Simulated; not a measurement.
# C11H13FTi: one molecule under many settings, part 2 of 2

Gaussian basis; the settings change from run to run. Earlier steps stand in the parts before.

### 8 PBE/aug-pcseg-2

Options: atoms shaken by 0.15 Å.

The input, in.yaml:

```yaml
crystal:
  periodic: [false, false, false]
  atoms:
    - {symbol: C, position_ang: [-1.290042, -1.887235, -0.067298]}
    - {symbol: Ti, position_ang: [-0.041079, -0.037635, 0.440123]}
    - {symbol: F, position_ang: [0.228863, -0.424728, 2.036350]}
    - {symbol: C, position_ang: [-2.200569, 0.971855, 0.919223]}
    - {symbol: C, position_ang: [-1.869101, 0.968374, -0.757107]}
    - {symbol: C, position_ang: [-0.713988, 1.529761, -0.932559]}
    - {symbol: C, position_ang: [-0.220540, 2.047215, 0.403648]}
    - {symbol: C, position_ang: [-1.105018, 1.841904, 1.528736]}
    - {symbol: C, position_ang: [2.538025, -0.142143, 0.776219]}
    - {symbol: C, position_ang: [2.166673, 0.382331, -0.569411]}
    - {symbol: C, position_ang: [1.337014, -0.227044, -1.691988]}
    - {symbol: C, position_ang: [1.565499, -1.587375, -0.975540]}
    - {symbol: C, position_ang: [1.921211, -1.667271, 0.289599]}
    - {symbol: H, position_ang: [-2.268952, -1.615417, 0.474058]}
    - {symbol: H, position_ang: [-0.798526, -2.750233, 0.508810]}
    - {symbol: H, position_ang: [-1.573792, -1.815146, -1.346645]}
    - {symbol: H, position_ang: [-2.813896, 0.652056, 1.406093]}
    - {symbol: H, position_ang: [-2.460164, 0.447794, -1.445099]}
    - {symbol: H, position_ang: [-0.288729, 1.630414, -1.800032]}
    - {symbol: H, position_ang: [0.681546, 2.956325, 0.245361]}
    - {symbol: H, position_ang: [-0.777210, 1.803376, 2.322413]}
    - {symbol: H, position_ang: [2.527662, 0.300343, 1.290836]}
    - {symbol: H, position_ang: [2.335704, 1.624513, -0.996553]}
    - {symbol: H, position_ang: [1.184440, -0.056785, -2.583648]}
    - {symbol: H, position_ang: [1.064325, -2.380698, -1.309798]}
    - {symbol: H, position_ang: [2.072569, -2.480818, 1.248292]}
basis:
  gaussian: {orbitals: aug-pcseg-2}
hamiltonian: {xc: {name: PBE}}
output: {forces: true}
```

Started as:

```console
$ dft run in.yaml --threads 11 --pin off --events-out ev --progress --plain --max-ram 110592MiB --backend cuda --devices 0, --max-vram 75GiB
```

What it wrote, cut to the lines that bear on the results:

```text
Functional definition: PBE
  name "PBE"
  cite "Perdew, Burke & Ernzerhof, Phys. Rev. Lett. 77, 3865 (1996) doi:10.1103/PhysRevLett.77.3865"
  parent pbe
[...]
3701 factors; their error is unknown
[...]
mean field -37415.73442296 eV, -1375.0028787480 hartree, gradient 1.7e-5 eV, S^2 0.000000; 0 other end points of the search recorded, 3 dependent functions left out
[...]
reference -37415.73453074 eV, -1375.0028827089 hartree; 55, 55 occupied and 874, 874 virtual orbitals, 3701 factors
Total energy: -37415.73453074 eV, -1375.0028827089 hartree
Atom 0 at    -1.290042    -1.887235    -0.067298 Å, force    -1.685249     1.562853    -1.194949 eV/Å
Atom 1 at    -0.041079    -0.037635     0.440123 Å, force     1.136006    -3.029673    -4.423484 eV/Å
Atom 2 at     0.228863    -0.424728     2.036350 Å, force     0.302568    -0.977126     5.014913 eV/Å
[...]
Atom 16 at    -2.813896     0.652056     1.406093 Å, force   -12.929908    -7.216662     9.339307 eV/Å
Atom 17 at    -2.460164     0.447794    -1.445099 Å, force    -1.025518    -0.806155    -0.895702 eV/Å
Atom 18 at    -0.288729     1.630414    -1.800032 Å, force     2.663274     0.945693    -4.600274 eV/Å
Atom 19 at     0.681546     2.956325     0.245361 Å, force    -2.320479    -2.943569     1.085611 eV/Å
Atom 20 at    -0.777210     1.803376     2.322413 Å, force     5.152041    -0.055282    14.907673 eV/Å
Atom 21 at     2.527662     0.300343     1.290836 Å, force     0.131973    34.239555    41.872776 eV/Å
Atom 22 at     2.335704     1.624513    -0.996553 Å, force     0.009703    -2.969029     2.059945 eV/Å
Atom 23 at     1.184440    -0.056785    -2.583648 Å, force    -1.340492     1.967356    -8.908162 eV/Å
Atom 24 at     1.064325    -2.380698    -1.309798 Å, force    -1.732368    -3.654538    -1.903306 eV/Å
Atom 25 at     2.072569    -2.480818     1.248292 Å, force    -0.897228     1.743322    -3.478681 eV/Å
Dipole moment:    -0.160032     0.265520    -0.196689 e Å
```

Wall time 9 s (1 × H100 with 11 threads of AMD EPYC 7R13, shared host); peak host memory 2.6 GiB.

Largest force 60.918 eV/Å, dipole 1.76 D.

### 9 PBE0/cc-pVTZ

Set apart from the defaults: atoms shaken by 0.03 Å, D4 dispersion, high accuracy.

The input, in.yaml:

```yaml
crystal:
  periodic: [false, false, false]
  atoms:
    - {symbol: C, position_ang: [-1.292284, -1.791476, -0.171169]}
    - {symbol: Ti, position_ang: [-0.005347, -0.147754, 0.413157]}
    - {symbol: F, position_ang: [0.046376, -0.540444, 2.107167]}
    - {symbol: C, position_ang: [-2.102347, 0.952285, 0.811422]}
    - {symbol: C, position_ang: [-1.889092, 0.894763, -0.576765]}
    - {symbol: C, position_ang: [-0.833305, 1.679337, -0.927527]}
    - {symbol: C, position_ang: [-0.319076, 2.173205, 0.335237]}
    - {symbol: C, position_ang: [-1.135423, 1.689306, 1.346455]}
    - {symbol: C, position_ang: [2.368744, -0.229563, 0.526431]}
    - {symbol: C, position_ang: [2.097920, 0.481810, -0.607737]}
    - {symbol: C, position_ang: [1.448321, -0.309838, -1.536124]}
    - {symbol: C, position_ang: [1.358505, -1.618393, -0.992220]}
    - {symbol: C, position_ang: [1.865267, -1.523641, 0.370276]}
    - {symbol: H, position_ang: [-2.239791, -1.613563, 0.408908]}
    - {symbol: H, position_ang: [-0.799395, -2.756473, 0.276858]}
    - {symbol: H, position_ang: [-1.513109, -1.921810, -1.133224]}
    - {symbol: H, position_ang: [-2.851117, 0.430821, 1.361769]}
    - {symbol: H, position_ang: [-2.529175, 0.390792, -1.291707]}
    - {symbol: H, position_ang: [-0.369955, 1.877717, -1.904740]}
    - {symbol: H, position_ang: [0.634350, 2.845178, 0.396216]}
    - {symbol: H, position_ang: [-0.947789, 1.945326, 2.373757]}
    - {symbol: H, position_ang: [2.816857, 0.165240, 1.507277]}
    - {symbol: H, position_ang: [2.306409, 1.537205, -0.735168]}
    - {symbol: H, position_ang: [1.049152, -0.067812, -2.445487]}
    - {symbol: H, position_ang: [0.891868, -2.533713, -1.371764]}
    - {symbol: H, position_ang: [1.971405, -2.375040, 1.118198]}
basis:
  gaussian: {orbitals: cc-pVTZ}
hamiltonian: {xc: {name: PBE0}, dispersion: d4}
accuracy: high
```

Launched as before.

What it wrote, cut to the lines that bear on the results:

```text
Functional definition: PBE0
  name "PBE0"
  cite "Adamo & Barone, J. Chem. Phys. 110, 6158 (1999) doi:10.1063/1.478522"
  cite "Perdew, Burke & Ernzerhof, Phys. Rev. Lett. 77, 3865 (1996) doi:10.1103/PhysRevLett.77.3865"
  parent pbe
[...]
11256 factors; integrals over basis functions are off by at most 2.3e-8 eV
[...]
mean field -37435.94956840 eV, -1375.7457716407 hartree, gradient 7.6e-8 eV, S^2 0.000000; 0 other end points of the search recorded, 0 dependent functions left out
reference -37435.94957424 eV, -1375.7457718555 hartree; 55, 55 occupied and 555, 555 virtual orbitals, 11256 factors
Total energy: -37436.71978330 eV, -1375.7740765161 hartree
```

Run time: 15 s. Hardware: 1 × H100 with 11 threads of AMD EPYC 7R13, shared host; peak host memory 3.2 GiB.

### 10 rPW86-PBE/aug-cc-pVDZ

Set apart from the defaults: rVV10 dispersion.

The input, in.yaml:

```yaml
crystal:
  periodic: [false, false, false]
  atoms:
    - {symbol: C, position_ang: [-1.284551, -1.799784, -0.083155]}
    - {symbol: Ti, position_ang: [-0.008922, -0.133896, 0.407038]}
    - {symbol: F, position_ang: [0.060001, -0.536278, 2.175176]}
    - {symbol: C, position_ang: [-2.112249, 0.971435, 0.812587]}
    - {symbol: C, position_ang: [-1.918087, 0.921320, -0.588025]}
    - {symbol: C, position_ang: [-0.795787, 1.703694, -0.896495]}
    - {symbol: C, position_ang: [-0.277197, 2.218550, 0.317042]}
    - {symbol: C, position_ang: [-1.114246, 1.784460, 1.362148]}
    - {symbol: C, position_ang: [2.371945, -0.225116, 0.564937]}
    - {symbol: C, position_ang: [2.065482, 0.526904, -0.583637]}
    - {symbol: C, position_ang: [1.418737, -0.325525, -1.503730]}
    - {symbol: C, position_ang: [1.338038, -1.605707, -0.922146]}
    - {symbol: C, position_ang: [1.923890, -1.542515, 0.355449]}
    - {symbol: H, position_ang: [-2.235418, -1.673175, 0.437292]}
    - {symbol: H, position_ang: [-0.800059, -2.702153, 0.297115]}
    - {symbol: H, position_ang: [-1.486396, -1.933650, -1.148486]}
    - {symbol: H, position_ang: [-2.863686, 0.432585, 1.368315]}
    - {symbol: H, position_ang: [-2.523131, 0.371384, -1.291409]}
    - {symbol: H, position_ang: [-0.389328, 1.871898, -1.881278]}
    - {symbol: H, position_ang: [0.584799, 2.858693, 0.423016]}
    - {symbol: H, position_ang: [-0.952880, 1.959750, 2.414474]}
    - {symbol: H, position_ang: [2.815790, 0.154324, 1.473073]}
    - {symbol: H, position_ang: [2.281745, 1.573016, -0.733162]}
    - {symbol: H, position_ang: [1.050663, -0.051103, -2.480336]}
    - {symbol: H, position_ang: [0.898302, -2.478239, -1.376513]}
    - {symbol: H, position_ang: [1.952545, -2.340853, 1.080722]}
basis:
  gaussian: {orbitals: aug-cc-pVDZ}
hamiltonian: {xc: {name: rPW86-PBE}, dispersion: rvv10}
output: {forces: true}
```

Same command.

What it wrote, cut to the lines that bear on the results:

```text
Functional definition: rPW86-PBE+rVV10
  name "rPW86-PBE+rVV10"
  cite "Murray, Lee & Langreth, J. Chem. Theory Comput. 5, 2754 (2009) doi:10.1021/ct900365q"
  cite "Perdew, Burke & Ernzerhof, Phys. Rev. Lett. 77, 3865 (1996) doi:10.1103/PhysRevLett.77.3865"
  cite "Vydrov & Van Voorhis, J. Chem. Phys. 133, 244103 (2010) doi:10.1063/1.3521275"
  cite "Sabatini, Gorni & de Gironcoli, Phys. Rev. B 87, 041108(R) (2013) doi:10.1103/PhysRevB.87.041108"
  parent "pbe"
[...]
4066 factors; their error is unknown
[...]
mean field -37491.64822409 eV, -1377.7926594835 hartree, gradient 1.4e-5 eV, S^2 0.000000; 0 other end points of the search recorded, 0 dependent functions left out
[...]
reference -37491.64851796 eV, -1377.7926702830 hartree; 55, 55 occupied and 397, 397 virtual orbitals, 4066 factors
Total energy: -37491.64851796 eV, -1377.7926702830 hartree
[...]
Atom 16 at    -2.863686     0.432585     1.368315 Å, force    -0.305117    -0.218595     0.220918 eV/Å
Atom 17 at    -2.523131     0.371384    -1.291409 Å, force    -0.249922    -0.224192    -0.280251 eV/Å
Atom 18 at    -0.389328     1.871898    -1.881278 Å, force     0.167135     0.069103    -0.402780 eV/Å
Atom 19 at     0.584799     2.858693     0.423016 Å, force     0.352407     0.262816     0.039480 eV/Å
Atom 20 at    -0.952880     1.959750     2.414474 Å, force     0.061467     0.078445     0.422188 eV/Å
Atom 21 at     2.815790     0.154324     1.473073 Å, force     0.179882     0.153226     0.362219 eV/Å
Atom 22 at     2.281745     1.573016    -0.733162 Å, force     0.088252     0.426991    -0.058894 eV/Å
Atom 23 at     1.050663    -0.051103    -2.480336 Å, force    -0.147668     0.114808    -0.395834 eV/Å
Atom 24 at     0.898302    -2.478239    -1.376513 Å, force    -0.169586    -0.352280    -0.185549 eV/Å
Atom 25 at     1.952545    -2.340853     1.080722 Å, force     0.015621    -0.322283     0.291370 eV/Å
Dipole moment:     0.138038     0.292513    -0.353017 e Å
```

It took 4.4 s on 1 × H100 with 11 threads of AMD EPYC 7R13, shared host.

Largest force 0.760 eV/Å, dipole 2.30 D.

### 11 All runs side by side

```csv
level,charge,multiplicity,geometry,functions,energy (eV),time
BLYP/def2-mTZVPP,-1,2,relaxed,331,-37454.976,3.8 s
BHLYP/x2c-TZVPPall,0,1,"shaken, point charge",618,-37575.916,5.5 s
PBE0-DH/aug-cc-pVDZ,0,1,relaxed,452,-37432.510,9 s
SVWN5/def2-TZVPD,0,1,relaxed,612,-37280.945,2.5 s
PBE0/def2-mTZVP,0,1,relaxed,300,-37436.565,6 s
B2GP-PLYP/x2c-TZVPPall,-1,2,"shaken, point charge",618,-37560.745,21 s
PBE/aug-pcseg-2,0,1,shaken,932,-37415.735,9 s
PBE0/cc-pVTZ,0,1,shaken,610,-37436.720,15 s
rPW86-PBE/aug-cc-pVDZ,0,1,relaxed,452,-37491.649,4.4 s
```

### 12 What came out

What follows sums up all 2 parts.

```
                                         quantity                         value
                                             runs                             9
                                         quickest       SVWN5/def2-TZVPD, 2.5 s
                                          slowest  B2GP-PLYP/x2c-TZVPPall, 21 s
spread of total energies, same state and geometry                      210.7 eV
                  dipole, same state and geometry                2.30 to 2.58 D
```

What this shows: Run time spans a factor of 8, from SVWN5/def2-TZVPD to B2GP-PLYP/x2c-TZVPPall. The jobs differ in tasks and options as well as level. The totals spread over 211 eV; they can't be compared across methods or bases. At the PBE0-D4/def2-TZVP geometry and in the same state, runs without warnings or point charges leave forces up to 0.76 eV/Å (rPW86-PBE/aug-cc-pVDZ), against 60.9 eV/Å where the atoms were moved.
